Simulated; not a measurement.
# C₂H₆BN: single points with varied inputs

How do the results and run time of C₂H₆BN respond when the settings are drawn wide?

Method: the settings change from run to run; program: unnamed code, Gaussian basis.

## 1. The geometry

An earlier PBE0-D4 in a triple-zeta def2 set relaxation fixed the geometry.

SMILES `BNC=C`, 10 atoms, charge 0, spin multiplicity 1.

Atoms are counted from 1 here; the program's logs count them from 0.

Bond lengths: B1–N2 1.395 Å, B1–H5 1.196 Å, B1–H6 1.195 Å, N2–C3 1.390 Å, N2–H7 1.010 Å, C3–C4 1.328 Å, C3–H8 1.085 Å, C4–H9 1.085 Å, C4–H10 1.081 Å. Angles: N2–B1–H5 118.6°, N2–B1–H6 118.6°, H5–B1–H6 122.8°, B1–N2–C3 126.4°, B1–N2–H7 119.6°, C3–N2–H7 114.0°, N2–C3–C4 125.2°, N2–C3–H8 113.4°, C4–C3–H8 121.4°, C3–C4–H9 122.0°, C3–C4–H10 120.4°, H9–C4–H10 117.6°.

As a file:

```xyz
10
C2H6BN
B    -0.4055    1.6404   -0.7741
N     0.0809    0.6615    0.0923
C    -0.0476   -0.7142   -0.0621
C     0.4253   -1.6269    0.7792
H    -0.9954    1.2937   -1.7548
H    -0.2152    2.7884   -0.5046
H     0.5815    0.9364    0.9257
H    -0.5863   -0.9977   -0.9601
H     0.9650   -1.3533    1.6796
H     0.2803   -2.6795    0.5819
```

## 2. LC-wPBE/6-31G

This run has atoms shaken by 0.08 Å, finite nuclei, relativity set to none, high accuracy.

Input file in.yaml:

```yaml
crystal:
  periodic: [false, false, false]
  atoms:
    - {symbol: B, position_ang: [-0.480825, 1.583499, -0.731246]}
    - {symbol: N, position_ang: [0.119123, 0.541143, 0.021119]}
    - {symbol: C, position_ang: [0.032774, -0.751343, -0.198483]}
    - {symbol: C, position_ang: [0.349346, -1.853106, 0.740883]}
    - {symbol: H, position_ang: [-0.966480, 1.275909, -1.787822]}
    - {symbol: H, position_ang: [-0.238347, 2.727749, -0.453288]}
    - {symbol: H, position_ang: [0.637308, 0.956049, 0.911122]}
    - {symbol: H, position_ang: [-0.553909, -1.064407, -0.827089]}
    - {symbol: H, position_ang: [0.969289, -1.303785, 1.691547]}
    - {symbol: H, position_ang: [0.347046, -2.672937, 0.662378]}
basis:
  gaussian: {orbitals: 6-31G, nuclear_model: gaussian}
hamiltonian: {xc: {name: LC-wPBE}, pseudopotentials: {relativity: none}}
accuracy: high
output: {forces: true}
```

Command:

```sh
$ dft run in.yaml --threads 4 --pin off --events-out ev --progress --plain --max-ram 10444MiB
```

The log of the run, shortened:

```text
Functional definition: LC-wPBE
  name "LC-wPBE"
  cite "Vydrov & Scuseria, J. Chem. Phys. 125, 234109 (2006) doi:10.1063/1.2409292"
  cite "Heyd & Scuseria, J. Chem. Phys. 120, 7274 (2004) doi:10.1063/1.1668634"
  cite "Ernzerhof & Perdew, J. Chem. Phys. 109, 3313 (1998) doi:10.1063/1.476928"
  cite "Perdew, Burke & Ernzerhof, Phys. Rev. Lett. 77, 3865 (1996) doi:10.1103/PhysRevLett.77.3865"
  parent pbe
[...]
1289 factors; integrals over basis functions are off by at most 4.7e-9 eV
454 factors; integrals over basis functions are off by at most 2.2e-9 eV
[...]
mean field -4329.32180755 eV, -159.0996419076 hartree, gradient 3.9e-8 eV, S^2 0.000000; 0 other end points of the search recorded, 0 dependent functions left out
[...]
reference -4329.32180755 eV, -159.0996419076 hartree; 15, 15 occupied and 33, 33 virtual orbitals, 1289 factors
Total energy: -4329.32180755 eV, -159.0996419076 hartree
Atom 0 at    -0.480825     1.583499    -0.731246 Å, force     0.933837    -0.326787    -0.951231 eV/Å
Atom 1 at     0.119123     0.541143     0.021119 Å, force     1.493167     5.874781     3.157199 eV/Å
Atom 2 at     0.032774    -0.751343    -0.198483 Å, force     5.562491    -6.287123    10.858047 eV/Å
Atom 3 at     0.349346    -1.853106     0.740883 Å, force     2.419492    29.283473     1.998615 eV/Å
Atom 4 at    -0.966480     1.275909    -1.787822 Å, force    -0.334609     0.131594     0.306555 eV/Å
Atom 5 at    -0.238347     2.727749    -0.453288 Å, force    -0.349705    -0.237599     0.205714 eV/Å
Atom 6 at     0.637308     0.956049     0.911122 Å, force    -1.262840    -1.997009    -2.426818 eV/Å
Atom 7 at    -0.553909    -1.064407    -0.827089 Å, force    -6.122358    -2.744642    -8.235637 eV/Å
Atom 8 at     0.969289    -1.303785     1.691547 Å, force    -1.765647    -2.323803    -2.430356 eV/Å
Atom 9 at     0.347046    -2.672937     0.662378 Å, force    -0.573828   -21.372884    -2.482089 eV/Å
Dipole moment:     0.052174     0.038588     0.128902 e Å
```

Wall time 1.3 s (4 threads of AMD EPYC 7R43, shared host).

Largest force 29.451 eV/Å, dipole 0.69 D.

## 3. PBE/def2-mTZVP

Options: charge +1, multiplicity 2, restricted open-shell orbitals, relativity set to none, the search for lower states set to light.

Input file in.yaml:

```yaml
crystal:
  periodic: [false, false, false]
  atoms:
    - {symbol: B, position_ang: [-0.405537, 1.640356, -0.774072]}
    - {symbol: N, position_ang: [0.080921, 0.661476, 0.092311]}
    - {symbol: C, position_ang: [-0.047555, -0.714162, -0.062083]}
    - {symbol: C, position_ang: [0.425337, -1.626914, 0.779221]}
    - {symbol: H, position_ang: [-0.995401, 1.293662, -1.754797]}
    - {symbol: H, position_ang: [-0.215155, 2.788398, -0.504631]}
    - {symbol: H, position_ang: [0.581463, 0.936430, 0.925673]}
    - {symbol: H, position_ang: [-0.586330, -0.997736, -0.960123]}
    - {symbol: H, position_ang: [0.965032, -1.353270, 1.679607]}
    - {symbol: H, position_ang: [0.280325, -2.679540, 0.581894]}
basis:
  gaussian: {orbitals: def2-mTZVP}
total_charge: 1
magnetization: {spin_polarized: false, initial_magnetization: 1}
hamiltonian: {xc: {name: PBE}, pseudopotentials: {relativity: none}}
scf: {lower_state_search: light}
```

Launched as before.

The log of the run:

```text
Functional definition: PBE
  name "PBE"
  cite "Perdew, Burke & Ernzerhof, Phys. Rev. Lett. 77, 3865 (1996) doi:10.1103/PhysRevLett.77.3865"
  parent pbe
  parameter kappa = 0.804
  parameter beta = 0.06672455060314922
  exchange = pbe_x(kappa = kappa, mu = beta*pi^2/3)
  correlation = pbe_c(beta = beta)
944 factors; their error is unknown
mean field evaluation 1: about -4299.8191 eV, gradient 9.8e1 eV
mean field evaluation 2: about -4183.6001 eV, gradient 2.0e2 eV
mean field evaluation 4: about -4317.4962 eV, gradient 4.2e1 eV
mean field evaluation 8: about -4324.4190 eV, gradient 1.6e0 eV
mean field evaluation 16: about -4324.3810 eV, gradient 3.1e-3 eV
mean field evaluation 32: about -4273.4558 eV, gradient 6.7e1 eV
mean field evaluation 64: about -4316.2285 eV, gradient 1.5e1 eV
mean field -4324.38097600 eV, -158.9180696975 hartree, gradient 5.8e-5 eV, S^2 0.750000; 1 other end points of the search recorded, 0 dependent functions left out
reference -4324.38101962 eV, -158.9180713004 hartree; 15, 14 occupied and 79, 80 virtual orbitals, 944 factors
Total energy: -4324.38101962 eV, -158.9180713004 hartree
```

Wall time 1.6 s (4 threads of AMD EPYC 7R43, shared host).

## 4. PBEsol/6-31G

This run has charge -1, multiplicity 2, density fitting with def2-universal-jkfit, a point charge of 1.00 e beside it, D3(BJ) with three-body dispersion, high accuracy.

in.yaml, as its differences from that of step 3:

```diff
@@ -14,6 +14,7 @@
 basis:
-  gaussian: {orbitals: def2-mTZVP}
-total_charge: 1
-magnetization: {spin_polarized: false, initial_magnetization: 1}
-hamiltonian: {xc: {name: PBE}, pseudopotentials: {relativity: none}}
-scf: {lower_state_search: light}
+  gaussian: {orbitals: 6-31G, fitting: {mean_field: def2-universal-jkfit}, point_charges: [{charge: 1.00, position_ang: [5.004, -0.365, 0.028]}]}
+total_charge: -1
+magnetization: {spin_polarized: true, initial_magnetization: 1}
+hamiltonian: {xc: {name: PBEsol}, dispersion: d3bjatm}
+accuracy: high
+output: {forces: true}
```

Launched as before.

The log of the run, shortened:

```text
Functional definition: PBEsol
  name "PBEsol"
  cite "Perdew et al., Phys. Rev. Lett. 100, 136406 (2008) doi:10.1103/PhysRevLett.100.136406"
  cite "Perdew, Burke & Ernzerhof, Phys. Rev. Lett. 77, 3865 (1996) doi:10.1103/PhysRevLett.77.3865"
  parent pbesol
[...]
410 factors; integrals over basis functions are off by at most 4.6e-2 eV
[...]
mean field -4313.13185071 eV, -158.5046719679 hartree, gradient 7.3e-8 eV, S^2 0.754652; 2 other end points of the search recorded, 0 dependent functions left out
[...]
reference -4313.13185349 eV, -158.5046720699 hartree; 16, 15 occupied and 32, 33 virtual orbitals, 410 factors
Total energy: -4313.19088523 eV, -158.5068414463 hartree
Atom 0 at    -0.405537     1.640356    -0.774072 Å, force    -0.481061     1.958045    -1.264148 eV/Å
Atom 1 at     0.080921     0.661476     0.092311 Å, force     0.285539    -2.426733     0.220361 eV/Å
Atom 2 at    -0.047555    -0.714162    -0.062083 Å, force    -0.720944     2.850604    -1.357571 eV/Å
Atom 3 at     0.425337    -1.626914     0.779221 Å, force     1.540589    -2.558928     1.730827 eV/Å
Atom 4 at    -0.995401     1.293662    -1.754797 Å, force    -0.275628    -0.121193    -0.439831 eV/Å
Atom 5 at    -0.215155     2.788398    -0.504631 Å, force     0.076652     0.618697     0.122745 eV/Å
Atom 6 at     0.581463     0.936430     0.925673 Å, force     0.199732     0.161425     0.691557 eV/Å
Atom 7 at    -0.586330    -0.997736    -0.960123 Å, force    -0.272646    -0.012393    -0.377133 eV/Å
Atom 8 at     0.965032    -1.353270     1.679607 Å, force     0.194078     0.065822     0.608686 eV/Å
Atom 9 at     0.280325    -2.679540     0.581894 Å, force    -0.052279    -0.534188     0.097115 eV/Å
Dipole moment:     0.118097    -0.483789     0.391137 e Å
```

Run time: 1.3 s. Hardware: 4 threads of AMD EPYC 7R43, shared host.

Largest force 3.452 eV/Å, ⟨S²⟩ 0.755.

## 5. SVWN5/pcseg-2

This run has charge +1, multiplicity 2.

in.yaml, as its differences from that of step 4:

```diff
@@ -14,7 +14,5 @@
 basis:
-  gaussian: {orbitals: 6-31G, fitting: {mean_field: def2-universal-jkfit}, point_charges: [{charge: 1.00, position_ang: [5.004, -0.365, 0.028]}]}
-total_charge: -1
+  gaussian: {orbitals: pcseg-2}
+total_charge: 1
 magnetization: {spin_polarized: true, initial_magnetization: 1}
-hamiltonian: {xc: {name: PBEsol}, dispersion: d3bjatm}
-accuracy: high
-output: {forces: true}
+hamiltonian: {xc: {name: SVWN5}}
```

Launched as before.

The log of the run:

```text
Functional definition: SVWN5
  name "SVWN5"
  cite "Dirac, Proc. Camb. Phil. Soc. 26, 376 (1930) doi:10.1017/S0305004100016108"
  cite "Slater, Phys. Rev. 81, 385 (1951) doi:10.1103/PhysRev.81.385"
  cite "Vosko, Wilk & Nusair, Can. J. Phys. 58, 1200 (1980) doi:10.1139/p80-159"
  exchange = slater_x
  correlation = vwn5_c
962 factors; their error is unknown
mean field evaluation 1: about -4263.7427 eV, gradient 7.3e1 eV
mean field evaluation 2: about -4134.8717 eV, gradient 1.5e2 eV
mean field evaluation 4: about -4280.0203 eV, gradient 3.8e1 eV
mean field evaluation 8: about -4290.2287 eV, gradient 1.4e0 eV
mean field evaluation 16: about -4290.1657 eV, gradient 9.0e-4 eV
mean field evaluation 32: about -4290.1338 eV, gradient 8.6e-1 eV
mean field -4290.16566795 eV, -157.6606803183 hartree, gradient 1.7e-5 eV, S^2 0.751990; 3 other end points of the search recorded, 0 dependent functions left out
reference -4290.16571294 eV, -157.6606819716 hartree; 15, 14 occupied and 189, 190 virtual orbitals, 962 factors
Total energy: -4290.16571294 eV, -157.6606819716 hartree
```

Run time: 1.5 s. Hardware: 4 threads of AMD EPYC 7R43, shared host.

⟨S²⟩ 0.752.

## 6. PBE/cc-pVTZ

This run has unrestricted orbitals, atoms shaken by 0.15 Å, relativity set to none, the search for lower states set to full.

Input file in.yaml:

```yaml
crystal:
  periodic: [false, false, false]
  atoms:
    - {symbol: B, position_ang: [-0.205681, 1.646470, -0.731697]}
    - {symbol: N, position_ang: [0.054723, 0.429985, 0.029945]}
    - {symbol: C, position_ang: [0.011922, -0.669483, 0.160641]}
    - {symbol: C, position_ang: [0.419792, -1.780787, 0.973851]}
    - {symbol: H, position_ang: [-1.038606, 1.218202, -2.002668]}
    - {symbol: H, position_ang: [-0.046209, 2.648198, -0.630850]}
    - {symbol: H, position_ang: [0.623781, 0.973278, 0.919865]}
    - {symbol: H, position_ang: [-0.652903, -1.456545, -0.998584]}
    - {symbol: H, position_ang: [0.941348, -1.280816, 1.714090]}
    - {symbol: H, position_ang: [0.344829, -2.838647, 0.570213]}
basis:
  gaussian: {orbitals: cc-pVTZ}
magnetization: {spin_polarized: true, initial_magnetization: 0}
hamiltonian: {xc: {name: PBE}, pseudopotentials: {relativity: none}}
scf: {lower_state_search: full}
```

Same command.

The log of the run:

```text
Functional definition: PBE
  name "PBE"
  cite "Perdew, Burke & Ernzerhof, Phys. Rev. Lett. 77, 3865 (1996) doi:10.1103/PhysRevLett.77.3865"
  parent pbe
  parameter kappa = 0.804
  parameter beta = 0.06672455060314922
  exchange = pbe_x(kappa = kappa, mu = beta*pi^2/3)
  correlation = pbe_c(beta = beta)
1075 factors; their error is unknown
mean field evaluation 1: about -4312.6376 eV, gradient 5.5e1 eV
mean field evaluation 2: about -4263.6972 eV, gradient 9.9e1 eV
mean field evaluation 4: about -4324.3805 eV, gradient 2.0e1 eV
mean field evaluation 8: about -4326.7845 eV, gradient 2.1e-1 eV
mean field evaluation 16: about -4326.7573 eV, gradient 5.5e-3 eV
mean field evaluation 32: about -4303.8641 eV, gradient 4.3e1 eV
mean field -4326.75730044 eV, -159.0053980097 hartree, gradient 8.0e-6 eV, S^2 0.000000; 3 other end points of the search recorded, 0 dependent functions left out
reference -4326.75734212 eV, -159.0053995415 hartree; 15, 15 occupied and 189, 189 virtual orbitals, 1075 factors
Total energy: -4326.75734212 eV, -159.0053995415 hartree
```

Wall time 3 s (4 threads of AMD EPYC 7R43, shared host).

⟨S²⟩ 0.000.

(Part 1 of 2 ends here.)
